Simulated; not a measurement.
**CH₄ClFOSn: a spread of methods and bases**

How do the results and run time of CH₄ClFOSn respond when the settings are drawn wide?

The runs use an electronic-structure code, Gaussian basis; the settings change from run to run.

### Step 1. The molecule

The structure was relaxed beforehand with PBE0-D4 in a triple-zeta def2 set. Sn takes a core potential in def2 sets; no spin-orbit term is included.

SMILES `[CH3][Sn]([OH])([F])[Cl]`, 9 atoms, charge 0, spin multiplicity 1.

Atoms are counted from 1 here; the program's logs count them from 0.

Bond lengths: C1–Sn2 2.106 Å, C1–H6 1.089 Å, C1–H7 1.089 Å, C1–H8 1.089 Å, Sn2–O3 1.939 Å, Sn2–F4 1.914 Å, Sn2–Cl5 2.313 Å, O3–H9 0.961 Å. Angles: Sn2–C1–H6 109.1°, Sn2–C1–H7 108.5°, Sn2–C1–H8 108.4°, H6–C1–H7 110.2°, H6–C1–H8 110.3°, H7–C1–H8 110.3°, C1–Sn2–O3 111.9°, C1–Sn2–F4 110.7°, C1–Sn2–Cl5 115.5°, O3–Sn2–F4 105.9°, O3–Sn2–Cl5 108.6°, F4–Sn2–Cl5 103.4°, Sn2–O3–H9 113.9°.

### Step 2. B2GP-PLYP/def2-SVP

This run has a point charge of 1.00 e beside it.

in.yaml reads:

```yaml
crystal:
  periodic: [false, false, false]
  atoms:
    - {symbol: C, position_ang: [-1.481252, 0.001136, -0.285492]}
    - {symbol: Sn, position_ang: [0.614561, 0.107788, -0.110384]}
    - {symbol: O, position_ang: [1.262166, -0.859655, 1.440821]}
    - {symbol: F, position_ang: [1.463408, -0.698610, -1.624543]}
    - {symbol: Cl, position_ang: [1.503131, 2.243308, -0.070405]}
    - {symbol: H, position_ang: [-1.922349, 0.886844, 0.168157]}
    - {symbol: H, position_ang: [-1.737591, -0.048001, -1.342432]}
    - {symbol: H, position_ang: [-1.823718, -0.895987, 0.228316]}
    - {symbol: H, position_ang: [2.210145, -0.783124, 1.578763]}
basis:
  gaussian: {orbitals: def2-SVP, point_charges: [{charge: 1.00, position_ang: [6.821, 0.022, 0.916]}]}
hamiltonian: {xc: {name: B2GP-PLYP}}
output: {forces: true}
```

Command:

```sh
$ dft run in.yaml --threads 4 --pin off --events-out ev --progress --plain --max-ram 10444MiB
```

Standard output, shortened:

```text
Functional definition: B2GP-PLYP
  name "B2GP-PLYP"
  cite "Karton, Tarnopolsky, Lamère, Schatz & Martin, J. Phys. Chem. A 112, 12868 (2008) doi:10.1021/jp801805p"
  cite "Becke, Phys. Rev. A 38, 3098 (1988) doi:10.1103/PhysRevA.38.3098"
  cite "Lee, Yang & Parr, Phys. Rev. B 37, 785 (1988) doi:10.1103/PhysRevB.37.785"
[...]
1110 factors; integrals over basis functions are off by at most 1.2e-3 eV
[...]
mean field -24184.31506442 eV, -888.7571858997 hartree, gradient 2.3e-6 eV, S^2 0.000000; 0 other end points of the search recorded, 0 dependent functions left out
12 core orbitals not correlated: weight in the atoms' cores, before any rotation towards them, 1.000 or more for the frozen orbitals, at most 0.000 for the correlated occupied ones
reference -24184.31518505 eV, -888.7571903331 hartree; 21, 21 occupied and 73, 73 virtual orbitals, 1110 factors
second order -23.96296193 eV of doubles, -0.00000000 eV of singles
[...]
Total energy: -24192.94185135 eV, -889.0742144720 hartree
Atom 0 at    -1.481252     0.001136    -0.285492 Å, force     0.064970     0.022311     0.035377 eV/Å
Atom 1 at     0.614561     0.107788    -0.110384 Å, force    -0.975797     0.142907    -0.180843 eV/Å
Atom 2 at     1.262166    -0.859655     1.440821 Å, force     0.333851    -0.322092     0.499990 eV/Å
Atom 3 at     1.463408    -0.698610    -1.624543 Å, force     0.468315    -0.245371    -0.407744 eV/Å
Atom 4 at     1.503131     2.243308    -0.070405 Å, force     0.335368     0.427279     0.041555 eV/Å
Atom 5 at    -1.922349     0.886844     0.168157 Å, force    -0.110782     0.172352     0.082848 eV/Å
Atom 6 at    -1.737591    -0.048001    -1.342432 Å, force    -0.063232    -0.012847    -0.211143 eV/Å
Atom 7 at    -1.823718    -0.895987     0.228316 Å, force    -0.076190    -0.173752     0.100873 eV/Å
Atom 8 at     2.210145    -0.783124     1.578763 Å, force     0.004093    -0.029845     0.079094 eV/Å
Dipole moment:    -0.624133     0.004170     0.158201 e Å
```

Wall time 3.9 s (4 threads of Arm Neoverse V2, shared host); peak memory 0.27 GiB.

Largest force 1.003 eV/Å, dipole 3.09 D.

### Step 3. revPBE0/ANO-RCC-VTZP

This run has a grid of angular degree 47, D3(BJ) with three-body dispersion, high accuracy.

in.yaml: that of step 2 with these lines changed.

```diff
@@ -13,4 +13,5 @@
 basis:
-  gaussian: {orbitals: def2-SVP, point_charges: [{charge: 1.00, position_ang: [6.821, 0.022, 0.916]}]}
-hamiltonian: {xc: {name: B2GP-PLYP}}
+  gaussian: {orbitals: ANO-RCC-VTZP, final_grid: {core_spheres: 20, valence_spheres: 16, degree: 47}}
+hamiltonian: {xc: {name: revPBE0}, dispersion: d3bjatm}
+accuracy: high
 output: {forces: true}
```

Same command.

Standard output, shortened:

```text
Functional definition: revPBE0
  name "revPBE0"
  cite "Zhang & Yang, Phys. Rev. Lett. 80, 890 (1998) doi:10.1103/PhysRevLett.80.890"
  cite "Adamo & Barone, J. Chem. Phys. 110, 6158 (1999) doi:10.1063/1.478522"
  cite "Perdew, Burke & Ernzerhof, Phys. Rev. Lett. 77, 3865 (1996) doi:10.1103/PhysRevLett.77.3865"
[...]
4694 factors; integrals over basis functions are off by at most 4.9e-9 eV
[...]
mean field -186500.64302472 eV, -6853.7722164822 hartree, gradient 9.7e-8 eV, S^2 0.000000; 0 other end points of the search recorded, 0 dependent functions left out
[...]
reference -186500.64303370 eV, -6853.7722168123 hartree; 47, 47 occupied and 201, 201 virtual orbitals, 4694 factors
Total energy: -186501.03874850 eV, -6853.7867590630 hartree
Relativity: scalar
Atom 0 at    -1.481252     0.001136    -0.285492 Å, force    -0.131641    -0.004595    -0.006808 eV/Å
Atom 1 at     0.614561     0.107788    -0.110384 Å, force    -0.069383     0.025557    -0.002490 eV/Å
Atom 2 at     1.262166    -0.859655     1.440821 Å, force     0.163201    -0.077770     0.150863 eV/Å
Atom 3 at     1.463408    -0.698610    -1.624543 Å, force     0.071089    -0.074442    -0.132059 eV/Å
Atom 4 at     1.503131     2.243308    -0.070405 Å, force     0.053381     0.140518     0.003188 eV/Å
Atom 5 at    -1.922349     0.886844     0.168157 Å, force     0.008644    -0.020446    -0.010123 eV/Å
Atom 6 at    -1.737591    -0.048001    -1.342432 Å, force     0.004488     0.002713     0.021085 eV/Å
Atom 7 at    -1.823718    -0.895987     0.228316 Å, force     0.003081     0.017980    -0.013345 eV/Å
Atom 8 at     2.210145    -0.783124     1.578763 Å, force    -0.102861    -0.009514    -0.010310 eV/Å
Dipole moment:    -0.519761    -0.000853     0.183495 e Å
```

Run time: 4.2 min. Hardware: 4 threads of Arm Neoverse V2, shared host; peak memory 2.6 GiB.

Largest force 0.235 eV/Å, dipole 2.65 D.

### Step 4. r2SCAN0/def2-mTZVPP

Set apart from the defaults: charge -1, multiplicity 2, atoms shaken by 0.03 Å, a point charge of 1.00 e beside it, D3(BJ) dispersion.

in.yaml reads:

```yaml
crystal:
  periodic: [false, false, false]
  atoms:
    - {symbol: C, position_ang: [-1.468081, 0.013399, -0.261857]}
    - {symbol: Sn, position_ang: [0.603375, 0.101311, -0.113717]}
    - {symbol: O, position_ang: [1.256481, -0.829340, 1.412079]}
    - {symbol: F, position_ang: [1.486298, -0.668375, -1.703716]}
    - {symbol: Cl, position_ang: [1.477348, 2.189432, -0.018420]}
    - {symbol: H, position_ang: [-1.919257, 0.926562, 0.205657]}
    - {symbol: H, position_ang: [-1.709186, -0.030584, -1.287737]}
    - {symbol: H, position_ang: [-1.787383, -0.909474, 0.230145]}
    - {symbol: H, position_ang: [2.180434, -0.849251, 1.594235]}
basis:
  gaussian: {orbitals: def2-mTZVPP, point_charges: [{charge: 1.00, position_ang: [5.347, -0.469, 0.845]}]}
total_charge: -1
magnetization: {spin_polarized: true, initial_magnetization: 1}
hamiltonian: {xc: {name: r2SCAN0}, dispersion: d3bj}
output: {forces: true}
```

The command is unchanged.

Standard output, shortened:

```text
Warning: the engine holds no damping parameters fitted to this dispersion correction and functional, so the run takes those fitted to r2scan0 beside the three-body term, which d3bj leaves out (hamiltonian.dispersion, under Limitations)
Functional definition: r2SCAN0
  name "r2SCAN0"
  cite "Bursch, Neugebauer, Ehlert & Grimme, J. Chem. Phys. 156, 134105 (2022) doi:10.1063/5.0086040"
  cite "Furness, Kaplan, Ning, Perdew & Sun, J. Phys. Chem. Lett. 11, 8208 (2020) doi:10.1021/acs.jpclett.0c02405"
  cite "Furness, Kaplan, Ning, Perdew & Sun, J. Phys. Chem. Lett. 11, 9248 (2020) doi:10.1021/acs.jpclett.0c03077"
  parent r2scan
[...]
1468 factors; integrals over basis functions are off by at most 9.2e-4 eV
[...]
mean field -24225.17903047 eV, -890.2589089535 hartree, gradient 2.6e-5 eV, S^2 0.753329; 2 other end points of the search recorded, 0 dependent functions left out
[...]
reference -24225.17905160 eV, -890.2589097302 hartree; 34, 33 occupied and 116, 117 virtual orbitals, 1468 factors
Total energy: -24225.24546899 eV, -890.2613505244 hartree
Atom 0 at    -1.468081     0.013399    -0.261857 Å, force    -1.222117     0.768292     1.314760 eV/Å
Atom 1 at     0.603375     0.101311    -0.113717 Å, force     1.620163    -1.485350    -0.980185 eV/Å
Atom 2 at     1.256481    -0.829340     1.412079 Å, force    -1.476784    -1.490521     2.229817 eV/Å
Atom 3 at     1.486298    -0.668375    -1.703716 Å, force    -0.080282    -0.206153    -0.746938 eV/Å
Atom 4 at     1.477348     2.189432    -0.018420 Å, force     0.663569     2.839632     0.003068 eV/Å
Atom 5 at    -1.919257     0.926562     0.205657 Å, force     0.279965    -1.053715    -0.433331 eV/Å
Atom 6 at    -1.709186    -0.030584    -1.287737 Å, force    -0.458464     0.006395    -1.105305 eV/Å
Atom 7 at    -1.787383    -0.909474     0.230145 Å, force    -0.084067     0.356859    -0.013424 eV/Å
Atom 8 at     2.180434    -0.849251     1.594235 Å, force     1.698589     0.174464    -0.073555 eV/Å
Dipole moment:    -1.533268     0.300689    -0.161415 e Å
```

Run time: 9 s. Hardware: 4 threads of Arm Neoverse V2, shared host; peak memory 0.64 GiB.

Largest force 3.062 eV/Å, ⟨S²⟩ 0.753.

### Step 5. rPW86-PBE/def2-TZVP

Options: multiplicity 3, D3(BJ) dispersion.

in.yaml reads:

```yaml
crystal:
  periodic: [false, false, false]
  atoms:
    - {symbol: C, position_ang: [-1.481252, 0.001136, -0.285492]}
    - {symbol: Sn, position_ang: [0.614561, 0.107788, -0.110384]}
    - {symbol: O, position_ang: [1.262166, -0.859655, 1.440821]}
    - {symbol: F, position_ang: [1.463408, -0.698610, -1.624543]}
    - {symbol: Cl, position_ang: [1.503131, 2.243308, -0.070405]}
    - {symbol: H, position_ang: [-1.922349, 0.886844, 0.168157]}
    - {symbol: H, position_ang: [-1.737591, -0.048001, -1.342432]}
    - {symbol: H, position_ang: [-1.823718, -0.895987, 0.228316]}
    - {symbol: H, position_ang: [2.210145, -0.783124, 1.578763]}
basis:
  gaussian: {orbitals: def2-TZVP}
magnetization: {spin_polarized: true, initial_magnetization: 2}
hamiltonian: {xc: {name: rPW86-PBE}, dispersion: d3bj}
output: {forces: true}
```

Same command.

Standard output, shortened:

```text
Functional definition: rPW86-PBE
  name "rPW86-PBE"
  cite "Murray, Lee & Langreth, J. Chem. Theory Comput. 5, 2754 (2009) doi:10.1021/ct900365q"
  cite "Perdew, Burke & Ernzerhof, Phys. Rev. Lett. 77, 3865 (1996) doi:10.1103/PhysRevLett.77.3865"
  parent pbe
[...]
1307 factors; their error is unknown
[...]
mean field -24247.80176202 eV, -891.0902790038 hartree, gradient 4.7e-6 eV, S^2 2.003277; 10 other end points of the search recorded, 0 dependent functions left out
[...]
reference -24247.80189176 eV, -891.0902837717 hartree; 34, 32 occupied and 170, 172 virtual orbitals, 1307 factors
Total energy: -24247.99448722 eV, -891.0973615242 hartree
Atom 0 at    -1.481252     0.001136    -0.285492 Å, force    -3.370387    -0.249980    -0.321432 eV/Å
Atom 1 at     0.614561     0.107788    -0.110384 Å, force     0.179495     0.195497    -0.831815 eV/Å
Atom 2 at     1.262166    -0.859655     1.440821 Å, force    -0.093869    -2.300873     2.890973 eV/Å
Atom 3 at     1.463408    -0.698610    -1.624543 Å, force     0.708446    -1.208109    -2.056159 eV/Å
Atom 4 at     1.503131     2.243308    -0.070405 Å, force     1.201094     3.384471     0.056022 eV/Å
Atom 5 at    -1.922349     0.886844     0.168157 Å, force     0.090432     0.221269     0.138280 eV/Å
Atom 6 at    -1.737591    -0.048001    -1.342432 Å, force     0.128684     0.006698    -0.293294 eV/Å
Atom 7 at    -1.823718    -0.895987     0.228316 Å, force     0.125003    -0.270160     0.194562 eV/Å
Atom 8 at     2.210145    -0.783124     1.578763 Å, force     1.031102     0.221188     0.222864 eV/Å
Dipole moment:    -0.394015     0.038559     0.259788 e Å
```

Run time: 32 s. Hardware: 4 threads of Arm Neoverse V2, shared host; peak memory 0.72 GiB.

Largest force 3.696 eV/Å, dipole 2.27 D, ⟨S²⟩ 2.003.

[end of part 1 of 2]
